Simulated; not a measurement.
# ZrHF2: one candidate of a structure search, part 2 of 3

Aim: relax a trial structure of ZrHF2 and see where it ends.

DFT PBE, scalar-relativistic, plane waves, PAW. Earlier steps stand in the parts before.

## Step 3: Rough relaxation on the coarse mesh

File input.yaml:

```yaml
crystal:
  lattice:
    - [0.0, 3.64310015, 3.64310015]
    - [3.64310015, 0.0, 3.64310015]
    - [3.64310015, 3.64310015, 0.0]
  atoms:
    - { symbol: Zr, position: [0.25, 0.25, 0.25] }
    - { symbol: Zr, position: [0.0, 0.0, 0.0] }
    - { symbol: H, position: [0.75, 0.75, 0.75] }
    - { symbol: H, position: [0.5, 0.5, 0.5] }
    - { symbol: F, position: [0.625, 0.625, 0.625] }
    - { symbol: F, position: [0.125, 0.625, 0.625] }
    - { symbol: F, position: [0.625, 0.125, 0.625] }
    - { symbol: F, position: [0.625, 0.625, 0.125] }
basis:
  ecutwfc: 420
kpoints:
  mp_grid: { grid: [4, 4, 4] }
hamiltonian:
  xc: pbe
scf:
  occupations: { method: gaussian, width: 0.1 }
  lower_state_search: "off"
output:
  forces: true
  stress: true
  eigenvalues: true
relax:
  adjacent_minimum: "off"
  f_tol: 0.04
  max_steps: 70
  cell: { stress_tol: 0.4 }
```

Command:

```console
$ dft run input.yaml --threads 1 --pin off --max-ram 2560MiB --backend cpu --events-out ev --progress --plain --runs-dir out
```

Output:

```text
Warning: RAYON_NUM_THREADS=1 ignored (pool sized by the plan → 1); use --threads N
Engine: dft, x86_64-unknown-linux-gnu
Pseudopotentials: kind: paw
Pseudopotential: Zr, paw, valence charge 12, recommended cutoff 420 eV (normal), Zr.paw
Pseudopotential: H, paw, valence charge 1, recommended cutoff 420 eV (normal), H.paw
Pseudopotential: F, paw, valence charge 7, recommended cutoff 420 eV (normal), F.paw
Functional definition: PBE
  parameter kappa = 0.804
  parameter beta = 0.06672455060314922
  exchange = pbe_x(kappa = kappa, mu = beta*pi^2/3)
  correlation = pbe_c(beta = beta)
Crystal: 8 atoms, lattice volume = 96.704 Å³
Basis set: ecut = 420 eV, 1917 PW (Γ), exchange–correlation on 72×72×72 points (8 copies of the dense FFT grid, shifted against one another)
Bands: 35, of which v1, the nominal top of the filled ones, is band 27 counted from 1 (26 counted from 0)
Symmetry: 48 space group operations
Space group: Fd-3m (ITA 227), of the structure as read, at distance tolerance 4.6e-5 Å
k-points: 8 of 64
Non-local potential: Zr, projectors of the file, l = 0: 3, l = 1: 2, l = 2: 2, l = 3: 2
Non-local potential: H, projectors of the file, l = 0: 2, l = 1: 1
Non-local potential: F, projectors of the file, l = 0: 2, l = 1: 2, l = 2: 1
PAW form: soft (Blöchl's): semilocal exchange-correlation on the pseudo side does not see the compensation charge
PAW one-centre angular grid: Zr, 590 points (default); XC on 64 Gauss nodes
PAW one-centre angular grid: H, 110 points (default); XC on 64 Gauss nodes
PAW one-centre angular grid: F, 110 points (default); XC on 64 Gauss nodes
Initial density: superposition of atomic densities (neutral atoms: chi_scale 0, normalization atom), corrected by the library's trained network
Initial wavefunctions: pseudopotential atomic-orbital guess
Functional: x = pbe(κ = 0.804, μ = 0.2195149727645171), c = pbe(β = 0.06672455060314922)
SCF iter   1: F=—  HF=-11626.658186 eV  |F-HF|=—  |Δ(HF+E_count)|=         —  Δρ=7.62e-3  dr2=4.40e-2  ethr=1.77e-3  ⟨swp⟩=5.1  Hψ=939  notcnv=0
preconditioner: auto → Kerker (q_TF=auto, 2.476 Å⁻¹)  [metal: Δε(μ)=0.030 eV  Ē_g=7.001 eV  σ=0.100 eV  W_gap=0.17  n_scr=26 (ndim 8)  ℏωp=20.7 eV  f_vac=0.000  D(μ)=13.75/eV (n_scr^D=180)]
SCF iter   2: F=—  HF=-11626.660427 eV  |F-HF|=—  |Δ(HF+E_count)|=   2.24e-3  Δρ=4.13e-3  dr2=1.43e-2  ethr=8.15e-5  ⟨swp⟩=2.1  Hψ=442  notcnv=0
SCF iter   3: F=—  HF=-11626.663366 eV  |F-HF|=—  |Δ(HF+E_count)|=   2.94e-3  Δρ=1.29e-3  dr2=1.50e-3  ethr=2.65e-5  ⟨swp⟩=2.0  Hψ=287  notcnv=0
SCF iter   4: F=—  HF=-11626.663540 eV  |F-HF|=—  |Δ(HF+E_count)|=   1.74e-4  Δρ=2.33e-4  dr2=4.99e-5  ethr=2.79e-6  ⟨swp⟩=2.0  Hψ=465  notcnv=0
SCF iter   5: F=—  HF=-11626.663543 eV  |F-HF|=—  |Δ(HF+E_count)|=   2.79e-6  Δρ=5.47e-5  dr2=5.83e-6  ethr=9.23e-8  ⟨swp⟩=2.0  Hψ=407  notcnv=0
SCF iter   6: F=—  HF=-11626.663543 eV  |F-HF|=—  |Δ(HF+E_count)|=   3.53e-7  Δρ=1.33e-5  dr2=2.75e-7  ethr=1.08e-8  ⟨swp⟩=2.1  Hψ=362  notcnv=0
SCF iter   7: F=-11626.663543 eV  HF=-11626.663543 eV  |F-HF|=2.90e-9  |Δ(HF+E_count)|=   3.95e-8  Δρ=4.32e-6  dr2=2.94e-8  ethr=1.85e-10  ⟨swp⟩=7.9  Hψ=1010  notcnv=0
SCF 1 converged in 7 iterations: F = -11626.663543 eV  dr2 = 2.94e-8
relax step   1: F+E_penalty+E_count = -11626.66354264 eV  Δ(F+E_penalty+E_count) = +0.000e0 eV  max|allowed force component| = 4.174e-18 eV/Å  Δτ_max = 0.0000 Å  P = -7.583 GPa  Ω = 96.704 Å³  (7 SCF iters, dr2 threshold 1.00e-7 eV, accepted)
Crystal: 8 atoms, lattice volume = 84.313 Å³
Basis set: ecut = 420 eV, 1639 PW (Γ), exchange–correlation on 72×72×72 points (8 copies of the dense FFT grid, shifted against one another)
Initial density: handed on by an earlier stage of this run
Initial wavefunctions: those handed on with the density
iter 1 solved again at ethr=2.95e-3 eV; its pass at ethr=3.10e-3 eV (dr2=1.59e0 eV) is discarded
SCF iter   1: F=—  HF=-11627.512562 eV  |F-HF|=—  |Δ(HF+E_count)|=         —  Δρ=3.06e-2  dr2=1.59e0  ethr=2.95e-3  ⟨swp⟩=1.0  Hψ=1306  notcnv=0
preconditioner: auto → Kerker (q_TF=auto, 2.533 Å⁻¹)  [metal: Δε(μ)=0.039 eV  Ē_g=15.665 eV  σ=0.100 eV  W_gap=0.21  n_scr=14 (ndim 8)  ℏωp=28.6 eV  f_vac=0.000  D(μ)=3.62/eV (n_scr^D=26)]
SCF iter   2: F=—  HF=-11627.264060 eV  |F-HF|=—  |Δ(HF+E_count)|=   2.49e-1  Δρ=1.67e-2  dr2=7.17e-1  ethr=2.95e-3  ⟨swp⟩=2.0  Hψ=333  notcnv=0
preconditioner: auto → none  [insulator: Δε(μ)=0.106 eV  Ē_g=15.843 eV  σ=0.100 eV  W_gap=0.50  n_scr=14 (ndim 8)  ℏωp=28.6 eV  f_vac=0.000  D(μ)=4.00/eV (n_scr^D=26)  ε∞_Penn≈4.3]
SCF iter   3: F=—  HF=-11627.021225 eV  |F-HF|=—  |Δ(HF+E_count)|=   2.43e-1  Δρ=1.01e-2  dr2=1.26e-1  ethr=1.33e-3  ⟨swp⟩=2.5  Hψ=415  notcnv=0  defer=18
SCF iter   4: F=—  HF=-11626.982453 eV  |F-HF|=—  |Δ(HF+E_count)|=   3.88e-2  Δρ=1.72e-3  dr2=1.43e-3  ethr=2.32e-4  ⟨swp⟩=2.1  Hψ=412  notcnv=0  defer=18
SCF iter   5: F=—  HF=-11626.982621 eV  |F-HF|=—  |Δ(HF+E_count)|=   1.68e-4  Δρ=3.83e-4  dr2=1.36e-4  ethr=2.65e-6  ⟨swp⟩=2.0  Hψ=533  notcnv=0  defer=18
SCF iter   6: F=—  HF=-11626.982563 eV  |F-HF|=—  |Δ(HF+E_count)|=   5.82e-5  Δρ=7.05e-5  dr2=4.97e-6  ethr=2.52e-7  ⟨swp⟩=2.0  Hψ=470  notcnv=0  defer=18
SCF iter   7: F=-11626.982562 eV  HF=-11626.982562 eV  |F-HF|=6.00e-9  |Δ(HF+E_count)|=   1.45e-6  Δρ=5.34e-6  dr2=8.26e-9  ethr=1.48e-9  ⟨swp⟩=8.9  Hψ=1236  notcnv=0
SCF 2 converged in 7 iterations: F = -11626.982562 eV  dr2 = 8.26e-9
relax step   2: F+E_penalty+E_count = -11626.98256156 eV  Δ(F+E_penalty+E_count) = -3.190e-1 eV  max|allowed force component| = 1.605e-17 eV/Å  Δτ_max = 0.0000 Å  P = +1.586 GPa  Ω = 84.313 Å³  energy of the carried Pulay correction = +4.896e-2 eV  (7 SCF iters, dr2 threshold 8.00e-7 eV, accepted)
Crystal: 8 atoms, lattice volume = 86.223 Å³
Basis set: ecut = 420 eV, 1687 PW (Γ), exchange–correlation on 72×72×72 points (8 copies of the dense FFT grid, shifted against one another)
iter 1 solved again at ethr=9.52e-5 eV; its pass at ethr=3.10e-3 eV (dr2=5.14e-2 eV) is discarded
SCF iter   1: F=—  HF=-11626.998158 eV  |F-HF|=—  |Δ(HF+E_count)|=         —  Δρ=5.31e-3  dr2=5.20e-2  ethr=9.52e-5  ⟨swp⟩=1.0  Hψ=1209  notcnv=0
preconditioner: auto → Kerker (q_TF=auto, 2.524 Å⁻¹)  [metal: Δε(μ)=0.082 eV  Ē_g=16.208 eV  σ=0.100 eV  W_gap=0.44  n_scr=14 (ndim 8)  ℏωp=28.3 eV  f_vac=0.000  D(μ)=8.71/eV (n_scr^D=112)]
SCF iter   2: F=—  HF=-11626.990373 eV  |F-HF|=—  |Δ(HF+E_count)|=   7.79e-3  Δρ=3.01e-3  dr2=2.44e-2  ethr=9.52e-5  ⟨swp⟩=1.0  Hψ=280  notcnv=0
preconditioner: auto → none  [insulator: Δε(μ)=0.097 eV  Ē_g=16.176 eV  σ=0.100 eV  W_gap=0.51  n_scr=14 (ndim 8)  ℏωp=28.3 eV  f_vac=0.000  D(μ)=8.16/eV (n_scr^D=112)  ε∞_Penn≈4.1]
SCF iter   3: F=—  HF=-11626.982775 eV  |F-HF|=—  |Δ(HF+E_count)|=   7.60e-3  Δρ=1.55e-3  dr2=3.19e-3  ethr=4.52e-5  ⟨swp⟩=2.1  Hψ=392  notcnv=0  defer=1
SCF iter   4: F=—  HF=-11626.981889 eV  |F-HF|=—  |Δ(HF+E_count)|=   8.86e-4  Δρ=3.29e-4  dr2=3.01e-5  ethr=5.91e-6  ⟨swp⟩=2.4  Hψ=428  notcnv=0  defer=1
SCF iter   5: F=—  HF=-11626.981884 eV  |F-HF|=—  |Δ(HF+E_count)|=   5.21e-6  Δρ=4.19e-5  dr2=1.03e-6  ethr=5.58e-8  ⟨swp⟩=2.1  Hψ=491  notcnv=0  defer=1
SCF iter   6: F=-11626.981883 eV  HF=-11626.981883 eV  |F-HF|=6.69e-9  |Δ(HF+E_count)|=   1.78e-7  Δρ=6.35e-6  dr2=2.06e-8  ethr=1.48e-9  ⟨swp⟩=6.9  Hψ=1125  notcnv=0
SCF 3 converged in 6 iterations: F = -11626.981883 eV  dr2 = 2.06e-8
relax step   3: F+E_penalty+E_count = -11626.98188339 eV  Δ(F+E_penalty+E_count) = +6.782e-4 eV  max|allowed force component| = 1.858e-17 eV/Å  Δτ_max = 0.0000 Å  P = -0.309 GPa  Ω = 86.223 Å³  energy of the carried Pulay correction = +4.098e-2 eV  (6 SCF iters, dr2 threshold 8.00e-7 eV, accepted)
Initial wavefunctions: pseudopotential atomic-orbital guess (no wavefunctions were taken with the density)
iter 1 solved again at ethr=1.24e-7 eV; its pass at ethr=3.10e-3 eV (dr2=6.69e-5 eV) is discarded
SCF iter   1: F=—  HF=-11626.962475 eV  |F-HF|=—  |Δ(HF+E_count)|=         —  Δρ=7.79e-4  dr2=7.13e-5  ethr=1.24e-7  ⟨swp⟩=3.0  Hψ=1691  notcnv=0
preconditioner: auto → none  [insulator: Δε(μ)=0.136 eV  Ē_g=16.114 eV  σ=0.100 eV  W_gap=0.66  n_scr=14 (ndim 8)  ℏωp=28.3 eV  f_vac=0.000  D(μ)=6.85/eV (n_scr^D=64)  ε∞_Penn≈4.1]
SCF iter   2: F=—  HF=-11626.962489 eV  |F-HF|=—  |Δ(HF+E_count)|=   1.44e-5  Δρ=3.27e-4  dr2=1.29e-5  ethr=1.24e-7  ⟨swp⟩=2.0  Hψ=403  notcnv=0
SCF iter   3: F=—  HF=-11626.962511 eV  |F-HF|=—  |Δ(HF+E_count)|=   2.17e-5  Δρ=7.72e-5  dr2=6.61e-7  ethr=2.39e-8  ⟨swp⟩=2.6  Hψ=412  notcnv=0
SCF iter   4: F=—  HF=-11626.962513 eV  |F-HF|=—  |Δ(HF+E_count)|=   1.88e-6  Δρ=5.67e-6  dr2=8.20e-9  ethr=1.22e-9  ⟨swp⟩=2.0  Hψ=416  notcnv=0
iter 5 did not close the SCF: its close was put off for the readings that it lacked (scf_convergence_deferred on its scf_iter line)
SCF iter   5: F=-11626.962513 eV  HF=-11626.962513 eV  |F-HF|=9.09e-11  |Δ(HF+E_count)|=   1.22e-8  Δρ=8.69e-7  dr2=3.44e-10  ethr=1.52e-11  ⟨swp⟩=2.1  Hψ=413  notcnv=0
SCF iter   6: F=-11626.962513 eV  HF=-11626.962513 eV  |F-HF|=5.46e-12  |Δ(HF+E_count)|=  1.96e-10  Δρ=6.99e-8  dr2=1.71e-12  ethr=1.00e-12  ⟨swp⟩=1.4  Hψ=892  notcnv=0
SCF 4 converged in 6 iterations: F = -11626.962513 eV  dr2 = 1.71e-12
relax step   4: F+E_penalty+E_count = -11626.96251271 eV  Δ(F+E_penalty+E_count) = +1.937e-2 eV  max|allowed force component| = 2.136e-17 eV/Å  Δτ_max = 0.0000 Å  P = -0.864 GPa  Ω = 86.223 Å³  stress off target by 8.64e-1 GPa  SCF on the basis re-selected at this cell (its energy is not comparable with the rows above)  (6 SCF iters)
basis re-selected at this cell: Δ(F+E_penalty+E_count) = +1.937e-2 eV, ΔP = -0.554 GPa vs the last step (what re-selecting the basis moved, of the pressure what is left beyond the Pulay correction that the steps carried, after the strain that the cell walked since its last selection, with what the two solves' SCF thresholds leave and, on support functions, any second-order correction that the steps lacked; it is no measure of the basis error at this ecutwfc). This SCF's stress stands 8.64e-1 GPa from its target on what of the cell is left free (relax.cell.stress_tol is 4.00e-1 GPa) and its largest allowed force component is 2.14e-17 eV/Å (relax.f_tol is 4.00e-2 eV/Å): not within both, so this SCF does not close the relaxation
Crystal: 8 atoms, lattice volume = 85.337 Å³
iter 1 solved again at ethr=1.76e-5 eV; its pass at ethr=3.10e-3 eV (dr2=9.52e-3 eV) is discarded
SCF iter   1: F=—  HF=-11626.971593 eV  |F-HF|=—  |Δ(HF+E_count)|=         —  Δρ=2.28e-3  dr2=9.59e-3  ethr=1.76e-5  ⟨swp⟩=1.0  Hψ=1012  notcnv=0
preconditioner: auto → none  [insulator: Δε(μ)=0.175 eV  Ē_g=16.135 eV  σ=0.100 eV  W_gap=0.77  n_scr=14 (ndim 8)  ℏωp=28.4 eV  f_vac=0.000  D(μ)=5.41/eV (n_scr^D=58)  ε∞_Penn≈4.1]
SCF iter   2: F=—  HF=-11626.968788 eV  |F-HF|=—  |Δ(HF+E_count)|=   2.80e-3  Δρ=7.53e-4  dr2=1.23e-3  ethr=1.76e-5  ⟨swp⟩=2.0  Hψ=313  notcnv=0
SCF iter   3: F=—  HF=-11626.968331 eV  |F-HF|=—  |Δ(HF+E_count)|=   4.57e-4  Δρ=2.27e-4  dr2=2.82e-5  ethr=2.28e-6  ⟨swp⟩=2.0  Hψ=375  notcnv=0
SCF iter   4: F=—  HF=-11626.968317 eV  |F-HF|=—  |Δ(HF+E_count)|=   1.46e-5  Δρ=7.00e-5  dr2=1.51e-6  ethr=5.22e-8  ⟨swp⟩=2.4  Hψ=440  notcnv=0
iter 5 did not close the SCF: its close was put off for the readings that it lacked (scf_convergence_deferred on its scf_iter line)
SCF iter   5: F=-11626.968317 eV  HF=-11626.968317 eV  |F-HF|=6.27e-9  |Δ(HF+E_count)|=   3.69e-7  Δρ=9.86e-6  dr2=3.21e-8  ethr=2.79e-9  ⟨swp⟩=2.6  Hψ=492  notcnv=0
SCF iter   6: F=-11626.968317 eV  HF=-11626.968317 eV  |F-HF|=4.17e-10  |Δ(HF+E_count)|=   1.21e-8  Δρ=1.37e-6  dr2=4.79e-10  ethr=5.95e-11  ⟨swp⟩=1.5  Hψ=819  notcnv=0
SCF 5 converged in 6 iterations: F = -11626.968317 eV  dr2 = 4.79e-10
relax step   5: F+E_penalty+E_count = -11626.96831718 eV  Δ(F+E_penalty+E_count) = -5.804e-3 eV  max|allowed force component| = 2.873e-17 eV/Å  Δτ_max = 0.0000 Å  P = +0.003 GPa  Ω = 85.337 Å³  energy of the carried Pulay correction = +3.400e-3 eV  (6 SCF iters, dr2 threshold 8.00e-7 eV, accepted)
iter 1 solved again at ethr=3.59e-8 eV; its pass at ethr=3.10e-3 eV (dr2=1.94e-5 eV) is discarded
SCF iter   1: F=—  HF=-11626.963780 eV  |F-HF|=—  |Δ(HF+E_count)|=         —  Δρ=1.48e-4  dr2=2.66e-6  ethr=3.59e-8  ⟨swp⟩=3.0  Hψ=1725  notcnv=0
preconditioner: auto → none  [insulator: Δε(μ)=0.156 eV  Ē_g=16.179 eV  σ=0.100 eV  W_gap=0.72  n_scr=14 (ndim 8)  ℏωp=28.4 eV  f_vac=0.000  D(μ)=6.05/eV (n_scr^D=58)  ε∞_Penn≈4.1]
SCF iter   2: F=—  HF=-11626.963763 eV  |F-HF|=—  |Δ(HF+E_count)|=   1.66e-5  Δρ=6.08e-5  dr2=4.48e-7  ethr=4.93e-9  ⟨swp⟩=2.0  Hψ=402  notcnv=0
SCF iter   3: F=—  HF=-11626.963764 eV  |F-HF|=—  |Δ(HF+E_count)|=   6.53e-7  Δρ=1.50e-5  dr2=2.32e-8  ethr=8.30e-10  ⟨swp⟩=2.5  Hψ=408  notcnv=0
iter 4 did not close the SCF: its close was put off for the readings that it lacked (scf_convergence_deferred on its scf_iter line)
SCF iter   4: F=-11626.963764 eV  HF=-11626.963764 eV  |F-HF|=4.26e-10  |Δ(HF+E_count)|=   4.58e-8  Δρ=1.04e-6  dr2=2.55e-10  ethr=4.29e-11  ⟨swp⟩=2.0  Hψ=418  notcnv=0
iter 5 did not close the SCF: its close was put off for the readings that it lacked (scf_convergence_deferred on its scf_iter line)
SCF iter   5: F=-11626.963764 eV  HF=-11626.963764 eV  |F-HF|=7.28e-12  |Δ(HF+E_count)|=  4.51e-10  Δρ=1.64e-7  dr2=1.14e-11  ethr=1.00e-12  ⟨swp⟩=2.6  Hψ=422  notcnv=0
SCF iter   6: F=-11626.963764 eV  HF=-11626.963764 eV  |F-HF|=0.00e0  |Δ(HF+E_count)|=  1.09e-11  Δρ=1.20e-8  dr2=5.50e-14  ethr=1.00e-12  ⟨swp⟩=1.8  Hψ=632  notcnv=0
SCF 6 converged in 6 iterations: F = -11626.963764 eV  dr2 = 5.50e-14
relax step   6: F+E_penalty+E_count = -11626.96376373 eV  Δ(F+E_penalty+E_count) = +4.553e-3 eV  max|allowed force component| = 2.745e-17 eV/Å  Δτ_max = 0.0000 Å  P = -0.060 GPa  Ω = 85.337 Å³  stress off target by 5.97e-2 GPa  SCF on the basis re-selected at this cell (its energy is not comparable with the rows above)  (6 SCF iters)
basis re-selected at this cell: Δ(F+E_penalty+E_count) = +4.553e-3 eV, ΔP = -0.063 GPa vs the last step (what re-selecting the basis moved, of the pressure what is left beyond the Pulay correction that the steps carried, after the strain that the cell walked since its last selection, with what the two solves' SCF thresholds leave and, on support functions, any second-order correction that the steps lacked; it is no measure of the basis error at this ecutwfc). This SCF's stress stands 5.97e-2 GPa from its target on what of the cell is left free (relax.cell.stress_tol is 4.00e-1 GPa) and its largest allowed force component is 2.74e-17 eV/Å (relax.f_tol is 4.00e-2 eV/Å): within both
SCF converged after 6 iterations
Free energy (F): -11626.963764 eV
Harris-Foulkes:  -11626.963764 eV  (|F-HF|=0.00e0)
Internal energy: -11626.933505 eV  (E = F + TS)
E sigma→0 (E₀):  -11626.948634 eV
Entropy (-TS):   -0.030259 eV (-3.782 meV/atom)
Fermi energy:    11.342137 eV
--- Per-component energies (eV) ---
  E_band       = -294.296949
  E_kinetic    = 1515.321186
  E_local      = -3263.961174  (includes V_loc(G=0)·N_el)
  E_nonlocal   = 461.082472
  E_hartree    = 1114.291314
  E_xc         = -656.645531
  E_vxc        = -809.576480  (∫ρ·V_xc dr)
  E_paw        = -6710.872426  (= ΣΔE_a)
  E_vpaw       = -425.752475  (= ΣTr[D̂ρ^β])
  E_aug_tail   = 0.006889  (compensation charges beyond the density's cutoff)
  E_ewald      = -4086.156234
  E_smearing   = -0.030259  (= −TS)
  E_closure    = -0.000000  (closes the sum)
  Σ components = -11626.963764   (vs F -11626.963764, Δ=0.00e0)
--- Forces (eV/Å), atoms counted from 1 ---
  atom   1  Zr     0.00000000     0.00000000     0.00000000
  atom   2  Zr     0.00000000    -0.00000000    -0.00000000
  atom   3  H     -0.00000000    -0.00000000    -0.00000000
  atom   4  H     -0.00000000     0.00000000     0.00000000
  atom   5  F      0.00000000    -0.00000000     0.00000000
  atom   6  F      0.00000000    -0.00000000    -0.00000000
  atom   7  F      0.00000000    -0.00000000    -0.00000000
  atom   8  F      0.00000000    -0.00000000     0.00000000
  max |Σ_I F_I| component: 2.53e-18 eV/Å
--- Stress (GPa, compression-positive) ---
       -0.059676      -0.000000       0.000000
       -0.000000      -0.059676      -0.000000
        0.000000      -0.000000      -0.059676
  P = ⅓ Tr σ = -0.0597 GPa (-0.597 kbar)
--- Band table (eV; the first three rows and the last of 8) ---
  k-point 0: bands = ["-37.7627", "-37.5792", "-15.9946", "-15.9946", "-15.9946", "-15.5657", "-15.5657", "-15.5657", "-15.3912", "-13.9006", "-13.9006", "-13.9006", "-1.2204", "2.8502", "2.8502", "2.8502", "3.4911", "3.4911", "5.6779", "5.6779", "5.6779", "5.6878", "5.6878", "5.6878", "9.4969", "11.2035", "11.2035", "11.2035", "11.7127", "12.3651", "12.3651", "14.1654", "14.1654", "14.1654", "14.9602"]
  k-point 1: bands = ["-37.7436", "-37.5986", "-16.0688", "-16.0201", "-16.0201", "-15.6663", "-15.5405", "-15.5405", "-15.0815", "-14.0706", "-13.9032", "-13.9032", "-0.7435", "2.7395", "3.0385", "3.0385", "3.7003", "3.7003", "4.4953", "5.2635", "5.2635", "5.6610", "5.6610", "5.6936", "10.5759", "11.1708", "11.1910", "11.1910", "12.4141", "12.4141", "12.4959", "13.8696", "14.0038", "14.0038", "14.8387"]
  k-point 2: bands = ["-37.7170", "-37.6254", "-16.1900", "-16.0426", "-16.0426", "-15.5802", "-15.5189", "-15.5189", "-14.8203", "-14.3328", "-13.9053", "-13.9053", "-0.0990", "2.7413", "3.2386", "3.2386", "3.2960", "4.2158", "4.2158", "4.5278", "4.5278", "5.6412", "5.6412", "5.6989", "10.7719", "11.4498", "11.4498", "11.4608", "12.0535", "12.0535", "13.2444", "14.2422", "14.2422", "14.3716", "14.3716"]
  k-point 7: bands = ["-37.6712", "-37.6712", "-16.1763", "-16.1763", "-15.8024", "-15.8024", "-15.4732", "-15.4732", "-14.5988", "-14.5988", "-13.8892", "-13.8892", "1.1588", "1.1588", "3.3469", "3.3469", "4.1182", "4.1182", "4.1998", "4.1998", "5.1394", "5.1394", "5.3044", "5.3044", "10.9072", "10.9072", "11.5170", "11.5170", "12.4384", "12.4384", "13.0212", "13.0212", "15.3030", "15.3030", "15.5528"]
--- Relaxed structure (4 steps of the walk, 4 accepted, 2 SCFs on fresh bases) ---
  F+E_penalty+E_count = -11626.96376373 eV   max|allowed force component| = 2.745e-17 eV/Å   (the final SCF, on the basis selected at the relaxed cell)
  cell:  # Å, volume = 85.3374 Å³
    - [6.910598319614643e-34, 3.49437730268518, 3.49437730268518]
    - [3.49437730268518, 4.776911280839618e-36, 3.49437730268518]
    - [3.49437730268518, 3.49437730268518, -1.2228892878949416e-33]
  atoms:
    - { symbol: Zr, position: [0.25, 0.25, 0.25] }
    - { symbol: Zr, position: [8.481823327856953e-34, -4.362575856623517e-34, -4.3016624222611e-34] }
    - { symbol: H, position: [0.75, 0.75, 0.75] }
    - { symbol: H, position: [0.5, 0.5, 0.5] }
    - { symbol: F, position: [0.625, 0.625, 0.625] }
    - { symbol: F, position: [0.125, 0.625, 0.625] }
    - { symbol: F, position: [0.625, 0.125, 0.625] }
    - { symbol: F, position: [0.625, 0.625, 0.125] }
```

Run time: 26 s. Hardware: 1 thread of Intel Xeon at 2.50GHz (Skylake/Cascade Lake), shared host; peak memory 0.38 GiB.

Relaxation path:

```csv
step,energy from step 1 (eV/cell),largest force component (eV/Å),pressure (GPa),volume (Å³)
1,0.0000,0.0000,-7.58,96.70
2,-0.3190,0.0000,1.59,84.31
3,-0.3183,0.0000,-0.31,86.22
4,-0.2990,0.0000,-0.86,86.22
5,-0.3048,0.0000,0.00,85.34
6,-0.3002,0.0000,-0.06,85.34
```

Step 1 is the start. Steps 4, 6 each repeat the geometry before them on a plane-wave basis chosen anew, so the energy can jump there without any move.

Lengths and angles in the start's conventional setting:

|  | before | after | change |
| --- | --- | --- | --- |
| a (Å) | 7.286 | 6.989 | -4.1 % |
| b (Å) | 7.286 | 6.989 | -4.1 % |
| c (Å) | 7.286 | 6.989 | -4.1 % |
| volume (Å³/atom) | 12.09 | 10.67 | -11.8 % |
| shortest distance (Å) | 1.578 | 1.513 | -4.1 % |
| space group (0.01 Å) | Fd-3m | Fd-3m | same |

The run keeps the 48 symmetry operations of the start, so it could not have lowered the symmetry.

[end of part 2 of 3]
